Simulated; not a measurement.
# AlAsClH₅Si: inputs that go wrong

Aim: try 3 inputs for AlAsClH₅Si as typed, read how each ends, and find what has to change.

Computed with an electronic-structure code, Gaussian basis. Level: the settings change from run to run.

## Step 1: The geometry

An earlier PBE0-D4 in a triple-zeta def2 set relaxation fixed the geometry.

SMILES `[AlH2][SiH](Cl)[AsH2]`, 9 atoms, charge 0, spin multiplicity 1.

Atoms are counted from 1 here; the program's logs count them from 0.

Bond lengths: Al1–Si2 2.457 Å, Al1–H5 1.588 Å, Al1–H6 1.585 Å, Si2–Cl3 2.080 Å, Si2–As4 2.371 Å, Si2–H7 1.490 Å, As4–H8 1.522 Å, As4–H9 1.521 Å. Angles: Si2–Al1–H5 119.2°, Si2–Al1–H6 120.0°, H5–Al1–H6 120.8°, Al1–Si2–Cl3 110.1°, Al1–Si2–As4 110.9°, Al1–Si2–H7 113.1°, Cl3–Si2–As4 112.1°, Cl3–Si2–H7 105.9°, As4–Si2–H7 104.7°, Si2–As4–H8 92.4°, Si2–As4–H9 92.4°, H8–As4–H9 92.6°.

## Step 2: Input 1

Contents of in.yaml:

```yaml
crystal:
  periodic: [false, false, false]
  atoms:
    - {symbol: Al, position_ang: [-1.280489, 1.586719, 0.327251]}
    - {symbol: Si, position_ang: [0.655973, 0.214521, -0.307354]}
    - {symbol: Cl, position_ang: [2.113508, 0.310377, 1.172813]}
    - {symbol: As, position_ang: [-0.001542, -2.016690, -0.766814]}
    - {symbol: H, position_ang: [-2.307378, 2.043426, -0.794270]}
    - {symbol: H, position_ang: [-1.519155, 1.963976, 1.848036]}
    - {symbol: H, position_ang: [1.316473, 0.678936, -1.559967]}
    - {symbol: H, position_ang: [-0.312246, -2.294984, 0.697202]}
    - {symbol: H, position_ang: [1.423357, -2.532481, -0.633898]}
basis:
  gaussian: {orbitals: def2-mTZVPP}
hamiltonian: {xc: {name: TPSS}}
accuracy: high
```

On the command line:

```sh
$ dft run in.yaml --threads 4 --pin off --events-out ev --progress --plain --max-ram 10444MiB
```

The log of the run:

```text
Error: YAML parse error: error: line 15 column 19: hamiltonian.xc: no functional is named "TPSS"; the names, which are not case-sensitive, are SVWN5, SPW92, PBE, PBE0, PBEsol, revPBE, revPBE0, RPBE, rPW86-PBE, HSE06, wPBEh, LC-wPBE, HISS, HF, BLYP, B3LYP, B3LYP5, BHLYP, CAM-B3LYP, r2SCAN, r2SCANh, r2SCAN0, r2SCAN50, B97, wB97, wB97X, wB97X-V, B97M-V, wB97M-V, B2PLYP, B2GP-PLYP, PBE0-DH, PBE-QIDH
  --> <input>:15:19
   |
13 | basis:
14 |   gaussian: {orbitals: def2-mTZVPP}
15 | hamiltonian: {xc: {name: TPSS}}
   |                   ^ hamiltonian.xc: no functional is named "TPSS"; the names, which are not case-sensitive, are SVWN5, SPW92, PBE, PBE0, PBEsol, revPBE, revPBE0, RPBE, rPW86-PBE, HSE06, wPBEh, LC-wPBE, HISS, HF, BLYP, B3LYP, B3LYP5, BHLYP, CAM-B3LYP, r2SCAN, r2SCANh, r2SCAN0, r2SCAN50, B97, wB97, wB97X, wB97X-V, B97M-V, wB97M-V, B2PLYP, B2GP-PLYP, PBE0-DH, PBE-QIDH
16 | accuracy: high
   |
```

It took 0.05 s on 4 threads of AMD EPYC 7B13, shared host.

What is wrong: The program refused the input. The method's name isn't one that the program takes here. Cure: name a functional that the program knows.

## Step 3: Input 2

Contents of in.yaml:

```yaml
crystal:
  periodic: [false, false, false]
  atoms:
    - {symbol: Al, position_ang: [-1.280489, 1.586719, 0.327251]}
    - {symbol: Si, position_ang: [0.655973, 0.214521, -0.307354]}
    - {symbol: Cl, position_ang: [2.113508, 0.310377, 1.172813]}
    - {symbol: As, position_ang: [-0.001542, -2.016690, -0.766814]}
    - {symbol: H, position_ang: [-2.307378, 2.043426, -0.794270]}
    - {symbol: H, position_ang: [-1.519155, 1.963976, 1.848036]}
    - {symbol: H, position_ang: [1.316473, 0.678936, -1.559967]}
    - {symbol: H, position_ang: [-0.312246, -2.294984, 0.697202]}
    - {symbol: H, position_ang: [1.423357, -2.532481, -0.633898]}
basis:
  gaussian: {orbitals: def2-TZVPP, final_grid: {core_spheres: 1, valence_spheres: 1, degree: 5}}
hamiltonian: {xc: {name: wB97M-V}}
output: {forces: true}
```

Launched as before.

The log of the run:

```text
Functional definition: wB97M-V
  name "wB97M-V"
  cite "Mardirossian & Head-Gordon, J. Chem. Phys. 144, 214110 (2016) doi:10.1063/1.4952647"
  cite "Becke, J. Chem. Phys. 107, 8554 (1997) doi:10.1063/1.475007"
  cite "Vydrov & Van Voorhis, J. Chem. Phys. 133, 244103 (2010) doi:10.1063/1.3521275"
  # Of w^i u^j: cxij and so on, Table III.
  parameter omega = 0.3/bohr
  parameter cx = 0.15
  parameter cx01 = 1.007
  parameter cx10 = 0.259
  parameter css00 = 0.443
  parameter css04 = -1.437
  parameter css10 = -4.535
  parameter css20 = -3.390
  parameter css43 = 4.278
  parameter cos00 = 1.000
  parameter cos10 = 1.358
  parameter cos20 = 2.924
  parameter cos21 = -8.812
  parameter cos60 = -1.390
  parameter cos61 = 9.142
  parameter b = 6.0
  parameter c = 0.01
  gx(w, u) = 1 - cx + cx01*u + cx10*w
  gss(w, u) = css00 + css04*u^4 + css10*w + css20*w^2 + css43*w^4*u^3
  gos(w, u) = cos00 + cos10*w + (cos20 + cos21*u)*w^2 + (cos60 + cos61*u)*w^6
  exchange = spin_sum(e_x_unif_sr(omega)*gx(b97_w, b97_u_x)) + cx*exact_x_sr(omega) + exact_x_lr(omega)
  correlation = spin_sum(e_c_pw_mod_same_spin*gss(b97_w, b97_u_same))
      + integral(e_c_pw_mod_opposite_spin*gos(b97_w_opposite, b97_u_opposite)) + vv10(b, c)
1572 factors; their error is unknown
322 factors; integrals over basis functions are off by at most 2.2e-5 eV
mean field evaluation 1: about -87915.4475 eV, gradient 1.6e1 eV
mean field evaluation 2: about -87916.0505 eV, gradient 1.0e1 eV
mean field evaluation 4: about -87916.2274 eV, gradient 5.5e-1 eV
mean field evaluation 8: about -87916.8906 eV, gradient 2.8e1 eV
mean field evaluation 16: about -87918.3649 eV, gradient 2.0e-3 eV
mean field -87918.36490425 eV, -3230.9403170230 hartree, gradient 8.5e-5 eV, S^2 0.000000; 0 other end points of the search recorded, 0 dependent functions left out
the calculation of the forces begins
reference -87918.36504061 eV, -3230.9403220341 hartree; 41, 41 occupied and 203, 203 virtual orbitals, 1572 factors
Total energy: -87918.36504061 eV, -3230.9403220341 hartree
Atom 0 at    -1.280489     1.586719     0.327251 Å, force    -0.134418    -0.136315    -0.076917 eV/Å
Atom 1 at     0.655973     0.214521    -0.307354 Å, force     2.908422     1.529274     1.227182 eV/Å
Atom 2 at     2.113508     0.310377     1.172813 Å, force    -1.708190    -0.041561    -2.032940 eV/Å
Atom 3 at    -0.001542    -2.016690    -0.766814 Å, force     0.916190    -0.982404     0.923748 eV/Å
Atom 4 at    -2.307378     2.043426    -0.794270 Å, force     0.014254    -0.055563     0.113768 eV/Å
Atom 5 at    -1.519155     1.963976     1.848036 Å, force     0.208441    -0.012785     0.017906 eV/Å
Atom 6 at     1.316473     0.678936    -1.559967 Å, force    -0.616317    -0.342777     0.558109 eV/Å
Atom 7 at    -0.312246    -2.294984     0.697202 Å, force    -0.416921    -0.650291    -1.229083 eV/Å
Atom 8 at     1.423357    -2.532481    -0.633898 Å, force    -1.171461     0.692422     0.498226 eV/Å
Dipole moment:    -0.189823     0.040576    -0.130997 e Å
```

It took 9.5 s on 4 threads of AMD EPYC 7B13, shared host; peak memory 1 GiB.

Diagnosis: The run converged, but a converged run isn't a right one. The integration grid is far too coarse. Its energy carries the error of the grid. Cure: drop final_grid and take the default grid.

## Step 4: Input 3

Contents of in.yaml:

```yaml
crystal:
  periodic: [false, false, false]
  atoms:
    - {symbol: Al, position_ang: [-1.280489, 1.586719, 0.327251]}
    - {symbol: Si, position_ang: [0.655973, 0.214521, -0.307354]}
    - {symbol: Cl, position_ang: [2.113508, 0.310377, 1.172813]}
    - {symbol: As, position_ang: [-0.001542, -2.016690, -0.766814]}
    - {symbol: H, position_ang: [-2.307378, 2.043426, -0.794270]}
    - {symbol: H, position_ang: [-1.519155, 1.963976, 1.848036]}
    - {symbol: H, position_ang: [1.316473, 0.678936, -1.559967]}
    - {symbol: H, position_ang: [-0.312246, -2.294984, 0.697202]}
    - {symbol: H, position_ang: [1.423357, -2.532481, -0.633898]}
basis:
  gaussian: {orbitals: def2-SVPD, fitting: {mean_field: cc-pVTZ-jkfit}}
hamiltonian: {xc: {name: HF}}
correlation: {active_space: {window: {electrons: 3, orbitals: 2}}}
scf: {lower_state_search: off}
output: {forces: true}
```

Same command.

The log of the run:

```text
Functional definition: HF
  name "HF"
  cite "Fock, Z. Phys. 61, 126 (1930) doi:10.1007/BF01340294"
  parent pbe
  exchange = exact_x
  correlation = 0
these checks for a lower state are left out or cut short: stability, starts, cluster_reference, orbital_swaps, neighbouring_geometries, increment
720 factors; integrals over basis functions are off by at most 2.1e-1 eV
mean field evaluation 1: about -87807.4527 eV, gradient 1.7e1 eV
mean field evaluation 2: about -87808.7655 eV, gradient 6.3e0 eV
mean field evaluation 4: about -87808.9597 eV, gradient 3.4e-1 eV
mean field -87808.96163441 eV, -3226.9198210128 hartree, gradient 2.3e-6 eV, S^2 0.000000; 0 other end points of the search recorded, 0 dependent functions left out
reference -87808.96163441 eV, -3226.9198210128 hartree; 41, 41 occupied and 112, 112 virtual orbitals, 720 factors
Error: 3 electrons in 2 orbitals form no window around the highest filled level of the reference
```

Run time: 0.55 s. Hardware: 4 threads of AMD EPYC 7B13, shared host.

**Diagnosis.** It ended in an error. The active space doesn't fit the electrons. To mend it, choose a window whose electrons and orbitals fit the reference.

## Step 5: How the tries ended

```
input               level                ended                                                    cause    time
    1    TPSS/def2-mTZVPP              refused  the method's name isn't one that the program takes here  0.05 s
    2  wB97M-V/def2-TZVPP            converged                   the integration grid is far too coarse   9.5 s
    3        HF/def2-SVPD  stopped by an error               the active space doesn't fit the electrons  0.55 s
```

**Reading.** 1 refused, 1 converged, 1 stopped by an error. A refusal costs next to no computing time. The dangerous case is the input that converges on a wrong geometry, charge, spin, basis or grid: often only a look at the input shows it.
